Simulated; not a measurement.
# ScSb2P3: one candidate of a structure search, part 3 of 4

Where does this trial cell of ScSb2P3 go when cell and atoms are let free?

DFT PBE, scalar-relativistic, plane waves, PAW. Earlier steps stand in the parts before.

**4. Another rough relaxation**

The end of the coarse run is made exact in the group found at a tolerance of 0.06 Å and reduced to its primitive cell.

input.yaml

```yaml
crystal:
  lattice:
    - [5.6671650378, 0.0, 0.0]
    - [-2.8335825189, 4.9079088902, 0.0]
    - [0.0, 0.0, 4.8528654725]
  atoms:
    - { symbol: Sc, position: [0.0, 0.0, 0.0744157212] }
    - { symbol: Sb, position: [0.6666666667, 0.3333333333, 0.5238526326] }
    - { symbol: Sb, position: [0.3333333333, 0.6666666667, 0.5238526326] }
    - { symbol: P, position: [0.0, 0.5, 0.0159579745] }
    - { symbol: P, position: [0.5, 0.0, 0.0159579745] }
    - { symbol: P, position: [0.5, 0.5, 0.0159579745] }
basis:
  ecutwfc: 420
kpoints:
  mp_grid: { grid: [6, 6, 4] }
hamiltonian:
  xc: pbe
scf:
  occupations: { method: gaussian, width: 0.1 }
  lower_state_search: "off"
output:
  forces: true
  stress: true
  eigenvalues: true
relax:
  adjacent_minimum: "off"
  f_tol: 0.04
  max_steps: 70
  cell: { stress_tol: 0.4 }
```

On the command line:

```console
$ dft run input.yaml --threads 1 --pin off --max-ram 2560MiB --backend cpu --events-out ev --progress --plain --runs-dir out
```

Output:

```text
Warning: RAYON_NUM_THREADS=1 ignored (pool sized by the plan → 1); use --threads N
Engine: dft, x86_64-unknown-linux-gnu
Pseudopotentials: kind: paw
Pseudopotential: Sc, paw, valence charge 11, recommended cutoff 420 eV (normal), Sc.paw
Pseudopotential: Sb, paw, valence charge 15, recommended cutoff 420 eV (normal), Sb.paw
Pseudopotential: P, paw, valence charge 5, recommended cutoff 420 eV (normal), P.paw
Functional definition: PBE
  parameter kappa = 0.804
  parameter beta = 0.06672455060314922
  exchange = pbe_x(kappa = kappa, mu = beta*pi^2/3)
  correlation = pbe_c(beta = beta)
Crystal: 6 atoms, lattice volume = 134.977 Å³
Basis set: ecut = 420 eV, 2657 PW (Γ), exchange–correlation on 80×80×72 points (8 copies of the dense FFT grid, shifted against one another)
Bands: 34, of which v1, the nominal top of the filled ones, is band 28 counted from 1 (27 counted from 0)
Symmetry: 12 space group operations
Space group: P6mm (ITA 183), of the structure as read, at distance tolerance 5.1e-5 Å
k-points: 21 of 144 (time reversal used)
Non-local potential: Sc, projectors of the file, l = 0: 3, l = 1: 2, l = 2: 3, l = 3: 1
Non-local potential: Sb, projectors of the file, l = 0: 2, l = 1: 2, l = 2: 2, l = 3: 2
Non-local potential: P, projectors of the file, l = 0: 2, l = 1: 2, l = 2: 2
PAW form: soft (Blöchl's): semilocal exchange-correlation on the pseudo side does not see the compensation charge
PAW one-centre angular grid: Sc, 590 points (default); XC on 64 Gauss nodes
PAW one-centre angular grid: Sb, 590 points (default); XC on 64 Gauss nodes
PAW one-centre angular grid: P, 110 points (default); XC on 64 Gauss nodes
Initial density: superposition of atomic densities (neutral atoms: chi_scale 0, normalization atom), corrected by the library's trained network
Initial wavefunctions: pseudopotential atomic-orbital guess
Functional: x = pbe(κ = 0.804, μ = 0.2195149727645171), c = pbe(β = 0.06672455060314922)
SCF iter   1: F=—  HF=-17370.703570 eV  |F-HF|=—  |Δ(HF+E_count)|=         —  Δρ=3.28e-3  dr2=3.20e-2  ethr=1.77e-3  ⟨swp⟩=6.6  Hψ=3117  notcnv=0
preconditioner: auto → Kerker (q_TF=auto, 2.356 Å⁻¹)  [metal: Δε(μ)=0.045 eV  Ē_g=6.705 eV  σ=0.100 eV  W_gap=0.24  n_scr=26 (ndim 8)  ℏωp=16.9 eV  f_vac=0.000  D(μ)=4.04/eV (n_scr^D=26)]
SCF iter   2: F=—  HF=-17370.697888 eV  |F-HF|=—  |Δ(HF+E_count)|=   5.68e-3  Δρ=2.05e-3  dr2=1.25e-2  ethr=5.72e-5  ⟨swp⟩=2.0  Hψ=960  notcnv=0  defer=1
SCF iter   3: F=—  HF=-17370.695884 eV  |F-HF|=—  |Δ(HF+E_count)|=   2.00e-3  Δρ=1.07e-3  dr2=2.86e-3  ethr=2.23e-5  ⟨swp⟩=2.0  Hψ=962  notcnv=0  defer=2
SCF iter   4: F=—  HF=-17370.695433 eV  |F-HF|=—  |Δ(HF+E_count)|=   4.51e-4  Δρ=2.92e-4  dr2=1.53e-4  ethr=5.11e-6  ⟨swp⟩=2.0  Hψ=785  notcnv=0  defer=2
SCF iter   5: F=—  HF=-17370.695430 eV  |F-HF|=—  |Δ(HF+E_count)|=   2.42e-6  Δρ=1.16e-4  dr2=3.25e-5  ethr=2.73e-7  ⟨swp⟩=2.0  Hψ=1265  notcnv=0  defer=2
SCF iter   6: F=—  HF=-17370.695440 eV  |F-HF|=—  |Δ(HF+E_count)|=   1.01e-5  Δρ=5.57e-5  dr2=1.11e-5  ethr=5.81e-8  ⟨swp⟩=2.9  Hψ=1282  notcnv=0  defer=1
SCF iter   7: F=—  HF=-17370.695440 eV  |F-HF|=—  |Δ(HF+E_count)|=   6.76e-7  Δρ=1.77e-5  dr2=8.25e-7  ethr=1.98e-8  ⟨swp⟩=2.7  Hψ=1125  notcnv=0  defer=1
SCF iter   8: F=-17370.695440 eV  HF=-17370.695440 eV  |F-HF|=4.86e-9  |Δ(HF+E_count)|=   7.27e-8  Δρ=4.51e-6  dr2=3.03e-8  ethr=1.79e-10  ⟨swp⟩=7.9  Hψ=3422  notcnv=0
SCF 1 converged in 8 iterations: F = -17370.695440 eV  dr2 = 3.03e-8
relax step   1: F+E_penalty+E_count = -17370.69543978 eV  Δ(F+E_penalty+E_count) = +0.000e0 eV  max|allowed force component| = 6.069e-2 eV/Å  Δτ_max = 0.0000 Å  P = -1.108 GPa  Ω = 134.977 Å³  (8 SCF iters, dr2 threshold 1.00e-7 eV, accepted)
Crystal: 6 atoms, lattice volume = 131.001 Å³
Basis set: ecut = 420 eV, 2519 PW (Γ), exchange–correlation on 80×80×72 points (8 copies of the dense FFT grid, shifted against one another)
Initial density: handed on by an earlier stage of this run
Initial wavefunctions: those handed on with the density
iter 1 solved again at ethr=1.88e-4 eV; its pass at ethr=3.10e-3 eV (dr2=1.05e-1 eV) is discarded
SCF iter   1: F=—  HF=-17370.835727 eV  |F-HF|=—  |Δ(HF+E_count)|=         —  Δρ=6.27e-3  dr2=1.05e-1  ethr=1.88e-4  ⟨swp⟩=1.6  Hψ=4418  notcnv=0
preconditioner: auto → Kerker (q_TF=auto, 2.368 Å⁻¹)  [metal: Δε(μ)=0.026 eV  Ē_g=6.806 eV  σ=0.100 eV  W_gap=0.14  n_scr=26 (ndim 8)  ℏωp=17.2 eV  f_vac=0.000  D(μ)=5.63/eV (n_scr^D=46)]
SCF iter   2: F=—  HF=-17370.820382 eV  |F-HF|=—  |Δ(HF+E_count)|=   1.53e-2  Δρ=3.19e-3  dr2=2.96e-2  ethr=1.88e-4  ⟨swp⟩=2.0  Hψ=854  notcnv=0
SCF iter   3: F=—  HF=-17370.814151 eV  |F-HF|=—  |Δ(HF+E_count)|=   6.23e-3  Δρ=6.48e-4  dr2=1.53e-3  ethr=5.28e-5  ⟨swp⟩=2.0  Hψ=896  notcnv=0
SCF iter   4: F=—  HF=-17370.813878 eV  |F-HF|=—  |Δ(HF+E_count)|=   2.73e-4  Δρ=2.34e-4  dr2=2.05e-4  ethr=2.74e-6  ⟨swp⟩=2.0  Hψ=916  notcnv=0
SCF iter   5: F=—  HF=-17370.813904 eV  |F-HF|=—  |Δ(HF+E_count)|=   2.63e-5  Δρ=7.67e-5  dr2=1.70e-5  ethr=3.66e-7  ⟨swp⟩=2.2  Hψ=909  notcnv=0
SCF iter   6: F=—  HF=-17370.813910 eV  |F-HF|=—  |Δ(HF+E_count)|=   6.26e-6  Δρ=2.08e-5  dr2=8.44e-7  ethr=3.04e-8  ⟨swp⟩=2.0  Hψ=1075  notcnv=0
SCF iter   7: F=-17370.813911 eV  HF=-17370.813911 eV  |F-HF|=2.17e-8  |Δ(HF+E_count)|=   5.39e-7  Δρ=5.03e-6  dr2=3.62e-8  ethr=1.07e-9  ⟨swp⟩=8.6  Hψ=3150  notcnv=0
SCF 2 converged in 7 iterations: F = -17370.813911 eV  dr2 = 3.62e-8
relax step   2: F+E_penalty+E_count = -17370.81391091 eV  Δ(F+E_penalty+E_count) = -1.185e-1 eV  max|allowed force component| = 8.804e-2 eV/Å  Δτ_max = 0.0963 Å  P = +0.967 GPa  Ω = 131.001 Å³  energy of the carried Pulay correction = +7.645e-4 eV  (7 SCF iters, dr2 threshold 6.00e-7 eV, accepted)
Crystal: 6 atoms, lattice volume = 133.737 Å³
Basis set: ecut = 420 eV, 2651 PW (Γ), exchange–correlation on 80×80×72 points (8 copies of the dense FFT grid, shifted against one another)
iter 1 solved again at ethr=8.23e-5 eV; its pass at ethr=3.10e-3 eV (dr2=4.61e-2 eV) is discarded
SCF iter   1: F=—  HF=-17370.973045 eV  |F-HF|=—  |Δ(HF+E_count)|=         —  Δρ=3.96e-3  dr2=4.68e-2  ethr=8.23e-5  ⟨swp⟩=1.6  Hψ=4474  notcnv=0
preconditioner: auto → LDOS  [metal: Δε(μ)=0.073 eV  Ē_g=6.788 eV  σ=0.100 eV  W_gap=0.35  n_scr=26 (ndim 8)  ℏωp=17.0 eV  f_vac=0.012  D(μ)=5.16/eV (n_scr^D=40)  β→1.0]
SCF iter   2: F=—  HF=-17370.965473 eV  |F-HF|=—  |Δ(HF+E_count)|=   7.57e-3  Δρ=2.81e-3  dr2=9.70e-3  ethr=8.23e-5  ⟨swp⟩=2.0  Hψ=1196  notcnv=0
SCF iter   3: F=—  HF=-17370.962316 eV  |F-HF|=—  |Δ(HF+E_count)|=   3.16e-3  Δρ=7.81e-4  dr2=1.36e-3  ethr=1.73e-5  ⟨swp⟩=2.0  Hψ=1380  notcnv=0
SCF iter   4: F=—  HF=-17370.961992 eV  |F-HF|=—  |Δ(HF+E_count)|=   3.24e-4  Δρ=2.01e-4  dr2=1.20e-4  ethr=2.43e-6  ⟨swp⟩=2.0  Hψ=1065  notcnv=0
SCF iter   5: F=—  HF=-17370.961957 eV  |F-HF|=—  |Δ(HF+E_count)|=   3.45e-5  Δρ=5.81e-5  dr2=1.08e-5  ethr=2.14e-7  ⟨swp⟩=2.0  Hψ=1076  notcnv=0
SCF iter   6: F=-17370.961955 eV  HF=-17370.961955 eV  |F-HF|=1.81e-8  |Δ(HF+E_count)|=   2.07e-6  Δρ=1.34e-5  dr2=3.63e-7  ethr=1.07e-9  ⟨swp⟩=6.9  Hψ=3794  notcnv=0
SCF 3 converged in 6 iterations: F = -17370.961955 eV  dr2 = 3.63e-7
relax step   3: F+E_penalty+E_count = -17370.96195514 eV  Δ(F+E_penalty+E_count) = -1.480e-1 eV  max|allowed force component| = 1.940e-1 eV/Å  Δτ_max = 0.0638 Å  P = -0.556 GPa  Ω = 133.737 Å³  energy of the carried Pulay correction = +2.360e-4 eV  (6 SCF iters, dr2 threshold 6.00e-7 eV, accepted)
[... 12 lines left out ...]
relax step   4: F+E_penalty+E_count = -17371.24207954 eV  Δ(F+E_penalty+E_count) = -2.801e-1 eV  max|allowed force component| = 4.347e-1 eV/Å  Δτ_max = 0.1963 Å  P = -0.708 GPa  Ω = 131.712 Å³  energy of the carried Pulay correction = +6.262e-4 eV  (7 SCF iters, dr2 threshold 6.00e-7 eV, accepted)
[... 11 lines left out ...]
relax step   5: F+E_penalty+E_count = -17371.37432390 eV  Δ(F+E_penalty+E_count) = -1.322e-1 eV  max|allowed force component| = 1.063e-1 eV/Å  Δτ_max = 0.1949 Å  P = +0.252 GPa  Ω = 128.722 Å³  energy of the carried Pulay correction = +1.213e-3 eV  (7 SCF iters, dr2 threshold 6.00e-7 eV, accepted)
[... 11 lines left out ...]
relax step   6: F+E_penalty+E_count = -17371.38879273 eV  Δ(F+E_penalty+E_count) = -1.447e-2 eV  max|allowed force component| = 1.012e-1 eV/Å  Δτ_max = 0.0389 Å  P = -0.184 GPa  Ω = 128.713 Å³  energy of the carried Pulay correction = +1.215e-3 eV  (6 SCF iters, dr2 threshold 6.00e-7 eV, accepted)
[... 10 lines left out ...]
relax step   7: F+E_penalty+E_count = -17371.39358547 eV  Δ(F+E_penalty+E_count) = -4.793e-3 eV  max|allowed force component| = 4.808e-2 eV/Å  Δτ_max = 0.0108 Å  P = +0.024 GPa  Ω = 128.550 Å³  energy of the carried Pulay correction = +1.248e-3 eV  (5 SCF iters, dr2 threshold 6.00e-7 eV, accepted)
[... 8 lines left out ...]
relax step   8: F+E_penalty+E_count = -17371.39449672 eV  Δ(F+E_penalty+E_count) = -9.112e-4 eV  max|allowed force component| = 6.558e-3 eV/Å  Δτ_max = 0.0089 Å  P = +0.048 GPa  Ω = 128.557 Å³  energy of the carried Pulay correction = +1.246e-3 eV  (4 SCF iters, dr2 threshold 1.45e-7 eV, accepted)
Basis set: ecut = 420 eV, 2545 PW (Γ), exchange–correlation on 72×72×80 points (8 copies of the dense FFT grid, shifted against one another)
Initial wavefunctions: pseudopotential atomic-orbital guess (no wavefunctions were taken with the density)
iter 1 solved again at ethr=3.00e-7 eV; its pass at ethr=3.10e-3 eV (dr2=1.68e-4 eV) is discarded
SCF iter   1: F=—  HF=-17371.401989 eV  |F-HF|=—  |Δ(HF+E_count)|=         —  Δρ=2.30e-4  dr2=8.36e-6  ethr=3.00e-7  ⟨swp⟩=3.8  Hψ=4962  notcnv=0
preconditioner: auto → LDOS  [metal: Δε(μ)=0.068 eV  Ē_g=7.010 eV  σ=0.100 eV  W_gap=0.36  n_scr=22 (ndim 8)  ℏωp=17.3 eV  f_vac=0.019  D(μ)=2.44/eV (n_scr^D=20)  β→1.0]
SCF iter   2: F=—  HF=-17371.402050 eV  |F-HF|=—  |Δ(HF+E_count)|=   6.14e-5  Δρ=2.15e-5  dr2=5.12e-7  ethr=1.49e-8  ⟨swp⟩=2.1  Hψ=1288  notcnv=0
SCF iter   3: F=—  HF=-17371.402054 eV  |F-HF|=—  |Δ(HF+E_count)|=   3.51e-6  Δρ=9.10e-6  dr2=1.24e-7  ethr=9.15e-10  ⟨swp⟩=2.0  Hψ=1319  notcnv=0
SCF iter   4: F=—  HF=-17371.402054 eV  |F-HF|=—  |Δ(HF+E_count)|=   4.25e-8  Δρ=3.12e-6  dr2=1.73e-8  ethr=2.21e-10  ⟨swp⟩=2.0  Hψ=1290  notcnv=0
SCF iter   5: F=-17371.402054 eV  HF=-17371.402054 eV  |F-HF|=4.11e-10  |Δ(HF+E_count)|=   4.33e-9  Δρ=6.68e-7  dr2=6.01e-10  ethr=6.86e-12  ⟨swp⟩=7.5  Hψ=3075  notcnv=0
SCF 9 converged in 5 iterations: F = -17371.402054 eV  dr2 = 6.01e-10
relax step   9: F+E_penalty+E_count = -17371.40205355 eV  Δ(F+E_penalty+E_count) = -7.557e-3 eV  max|allowed force component| = 6.940e-3 eV/Å  Δτ_max = 0.0000 Å  P = +0.153 GPa  Ω = 128.557 Å³  stress off target by 3.74e-1 GPa  SCF on the basis re-selected at this cell (its energy is not comparable with the rows above)  (5 SCF iters)
basis re-selected at this cell: Δ(F+E_penalty+E_count) = -7.557e-3 eV, ΔP = +0.106 GPa vs the last step (what re-selecting the basis moved, of the pressure what is left beyond the Pulay correction that the steps carried, after the strain that the cell walked since its last selection, with what the two solves' SCF thresholds leave and, on support functions, any second-order correction that the steps lacked; it is no measure of the basis error at this ecutwfc). The dense FFT grid was sized anew with the basis: this SCF ran on 36×36×40 points, the steps before it on 40×40×36, so part of this shift can come from that change (see relax.cell in the input reference). This SCF's stress stands 3.74e-1 GPa from its target on what of the cell is left free (relax.cell.stress_tol is 4.00e-1 GPa) and its largest allowed force component is 6.94e-3 eV/Å (relax.f_tol is 4.00e-2 eV/Å): within both
SCF converged after 5 iterations
Free energy (F): -17371.402054 eV
Harris-Foulkes:  -17371.402054 eV  (|F-HF|=4.11e-10)
Internal energy: -17371.389849 eV  (E = F + TS)
E sigma→0 (E₀):  -17371.395951 eV
Entropy (-TS):   -0.012204 eV (-2.034 meV/atom)
Fermi energy:    10.413537 eV
--- Per-component energies (eV) ---
  E_band       = -439.235504
  E_kinetic    = 884.231110
  E_local      = -4404.840039  (includes V_loc(G=0)·N_el)
  E_nonlocal   = 907.397300
  E_hartree    = 1901.831787
  E_xc         = -566.306494
  E_vxc        = -504.995895  (∫ρ·V_xc dr)
  E_paw        = -11812.508481  (= ΣΔE_a)
  E_vpaw       = -1124.691154  (= ΣTr[D̂ρ^β])
  E_aug_tail   = 0.000018  (compensation charges beyond the density's cutoff)
  E_ewald      = -4281.195050
  E_smearing   = -0.012204  (= −TS)
  E_closure    = 0.000000  (closes the sum)
  Σ components = -17371.402054   (vs F -17371.402054, Δ=0.00e0)
--- Forces (eV/Å), atoms counted from 1 ---
  atom   1  Sc    -0.00000000    -0.00000000     0.00172279
  atom   2  Sb    -0.00000000    -0.00000000    -0.00694032
  atom   3  Sb    -0.00000000     0.00000000    -0.00694032
  atom   4  P     -0.00000000    -0.00000000     0.00405127
  atom   5  P      0.00000000     0.00000000     0.00405127
  atom   6  P     -0.00000000     0.00000000     0.00405127
  max |Σ_I F_I| component: 4.06e-6 eV/Å
--- Stress (GPa, compression-positive) ---
        0.042783      -0.000000       0.000000
       -0.000000       0.042783       0.000000
        0.000000       0.000000       0.374366
  P = ⅓ Tr σ = 0.1533 GPa (1.533 kbar)
--- Band table (eV; the first three rows and the last of 21) ---
  k-point 0: bands = ["-39.7193", "-19.1677", "-19.1212", "-19.1212", "-19.0995", "-19.0995", "-19.0718", "-19.0715", "-19.0715", "-19.0232", "-19.0232", "-18.4447", "-18.3109", "-18.3109", "-3.8692", "-0.0936", "1.7008", "1.7008", "2.2011", "3.6189", "5.3014", "5.5822", "5.5822", "7.5997", "7.5997", "8.9899", "8.9899", "9.5707", "9.9158", "9.9158", "10.7890", "12.7485", "13.1830", "13.1830"]
  k-point 1: bands = ["-39.7193", "-19.1673", "-19.1213", "-19.1213", "-19.0995", "-19.0995", "-19.0716", "-19.0716", "-19.0716", "-19.0232", "-19.0232", "-18.4449", "-18.3108", "-18.3108", "-3.6757", "-0.8832", "1.7886", "1.7886", "2.4629", "4.5014", "5.0468", "5.6189", "5.6189", "6.6163", "6.6163", "9.7684", "9.7684", "10.3993", "10.3993", "10.8470", "10.8995", "11.6705", "13.0605", "13.1769"]
  k-point 2: bands = ["-39.7193", "-19.1670", "-19.1214", "-19.1214", "-19.0995", "-19.0995", "-19.0716", "-19.0716", "-19.0715", "-19.0231", "-19.0231", "-18.4451", "-18.3108", "-18.3108", "-3.4017", "-1.5698", "1.8855", "1.8855", "3.0433", "3.5313", "5.6573", "5.6573", "6.0502", "6.0502", "7.4526", "8.4848", "9.6230", "9.6230", "11.5784", "11.5784", "11.7143", "12.6289", "12.7198", "13.0218"]
  k-point 20: bands = ["-39.7192", "-19.1543", "-19.1487", "-19.1487", "-19.1273", "-19.0970", "-19.0970", "-19.0651", "-19.0308", "-19.0308", "-18.9659", "-18.4434", "-18.3154", "-18.3154", "-1.7847", "-1.7847", "0.1070", "0.1070", "1.0624", "4.8394", "6.5507", "6.5507", "7.7161", "8.8551", "8.8551", "9.5364", "9.5364", "10.0498", "10.0498", "10.5018", "11.0315", "11.0315", "12.1483", "12.2783"]
--- Relaxed structure (8 steps of the walk, 8 accepted, 1 SCFs on fresh bases) ---
  F+E_penalty+E_count = -17371.40205355 eV   max|allowed force component| = 6.940e-3 eV/Å   (the final SCF, on the basis selected at the relaxed cell)
  cell:  # Å, volume = 128.5574 Å³
    - [5.176275245483157, 1.0213173626712695e-32, -4.255489011130289e-34]
    - [-2.5881376227415784, 4.482785859568945, 4.997659431019343e-18]
    - [-3.6440293432285662e-34, 4.94160943871641e-18, 5.540281007819694]
  atoms:
    - { symbol: Sc, position: [1.0961201319355352e-18, 2.1922402638710703e-18, 0.19423519560306574] }
    - { symbol: Sb, position: [0.6666666666666666, 0.3333333333333333, 0.5019715584288252] }
    - { symbol: Sb, position: [0.33333333333333326, 0.6666666666666666, 0.5019715584288252] }
    - { symbol: P, position: [5.17800658162494e-21, 0.49999999999999994, -0.009394467520238725] }
    - { symbol: P, position: [0.49999999999999994, -4.638531796363993e-19, -0.009394467520238722] }
    - { symbol: P, position: [0.49999999999999994, 0.49999999999999994, -0.009394467520238722] }
```

Wall time 66 s (1 thread of AMD EPYC 7R43 (Zen 3), shared host); peak memory 0.48 GiB.

Step by step:

| step | energy from step 1 (eV/cell) | largest force component (eV/Å) | pressure (GPa) | volume (Å³) |
| --- | --- | --- | --- | --- |
| 1 | 0.0000 | 0.0607 | -1.11 | 134.98 |
| 2 | -0.1185 | 0.0880 | 0.97 | 131.00 |
| 3 | -0.2665 | 0.1940 | -0.56 | 133.74 |
| 4 | -0.5466 | 0.4347 | -0.71 | 131.71 |
| 5 | -0.6789 | 0.1063 | 0.25 | 128.72 |
| 6 | -0.6934 | 0.1012 | -0.18 | 128.71 |
| 7 | -0.6981 | 0.0481 | 0.02 | 128.55 |
| 8 | -0.6991 | 0.0066 | 0.05 | 128.56 |
| 9 | -0.7066 | 0.0069 | 0.15 | 128.56 |

Step 1 is the start. Step 9 repeats the geometry before it on a plane-wave basis chosen anew for that cell, so its energy need not be comparable with the rows above.

|  | before | after | change |
| --- | --- | --- | --- |
| a (Å) | 5.667 | 5.176 | -8.7 % |
| b (Å) | 5.667 | 5.176 | -8.7 % |
| c (Å) | 4.853 | 5.540 | +14.2 % |
| volume (Å³/atom) | 22.50 | 21.43 | -4.8 % |
| shortest distance (Å) | 2.834 | 2.588 | -8.7 % |
| space group (0.01 Å) | P6mm | P6mm | same |

Forces and stress were held to the start's 12 operations: a distortion of lower symmetry was not tested.

**5. Spin check on a coarse mesh**

input.yaml

```yaml
crystal:
  lattice:
    - [5.1762752455, 0.0, 0.0]
    - [-2.5881376227, 4.4827858596, 0.0]
    - [0.0, 0.0, 5.5402810078]
  atoms:
    - { symbol: Sc, position: [0.0, 0.0, 0.1942351956], spin: 1.0 }
    - { symbol: Sb, position: [0.6666666667, 0.3333333333, 0.5019715584] }
    - { symbol: Sb, position: [0.3333333333, 0.6666666667, 0.5019715584] }
    - { symbol: P, position: [0.0, 0.5, 0.9906055325] }
    - { symbol: P, position: [0.5, 0.0, 0.9906055325] }
    - { symbol: P, position: [0.5, 0.5, 0.9906055325] }
basis:
  ecutwfc: 420
kpoints:
  mp_grid: { grid: [6, 6, 4] }
hamiltonian:
  xc: pbe
scf:
  occupations: { method: gaussian, width: 0.1 }
  lower_state_search: "off"
output:
  forces: true
  stress: true
  eigenvalues: true
  populations: true
magnetization:
  spin_polarized: true
```

On the command line:

```console
$ dft run input.yaml --threads 1 --pin off --max-ram 2560MiB --backend cpu --events-out ev --progress --plain --runs-dir out
```

Output (excerpt; [...] marks lines left out):

```text
[...]
SCF converged after 15 iterations
Magnetization: -0.0000 μB (28.0000 up, 28.0000 down)
Absolute magnetization: 0.0000 μB (∫|ρ↑−ρ↓|, with the PAW one-centre terms)
Spin contamination: 0.0000 ħ² per cell (⟨S²⟩ above its minimum at these occupations)
[...]
       -0.000000       0.042801       0.000000
        0.000000       0.000000       0.374374
  P = ⅓ Tr σ = 0.1533 GPa (1.533 kbar)
--- Band table (eV; the first three rows and the last of 42) ---
[...]
--- Löwdin populations: 6 sites ---
  site symbol       q [e]    m [muB]
     0     Sc     10.3753     0.0000
     1     Sb     14.8343    -0.0000
     2     Sb     14.8343    -0.0000
     3      P      5.1611     0.0000
     4      P      5.1611     0.0000
     5      P      5.1611     0.0000
  spilling = 0.008441 (of n_electrons = 56.000000)
```

Run time: 24 s. Hardware: 1 thread of AMD EPYC 7R43 (Zen 3), shared host; peak memory 0.49 GiB.

Site by site:

| atom | Löwdin electrons |
| --- | --- |
| Sc1 | 10.38 |
| Sb2 | 14.83 |
| Sb3 | 14.83 |
| P4 | 5.16 |
| P5 | 5.16 |
| P6 | 5.16 |

The Löwdin counts miss 0.47 of the 56 electrons, which the atomic orbitals do not span, so they are no charges.

The same cell is solved with trial moments on Sc. The largest site moment that stays is 0.00 μB and the cell's total 0.00 μB. The workflow keeps spin only above 0.25 μB on a site, so the next run goes without spin.

(Continued in part 4 of 4.)
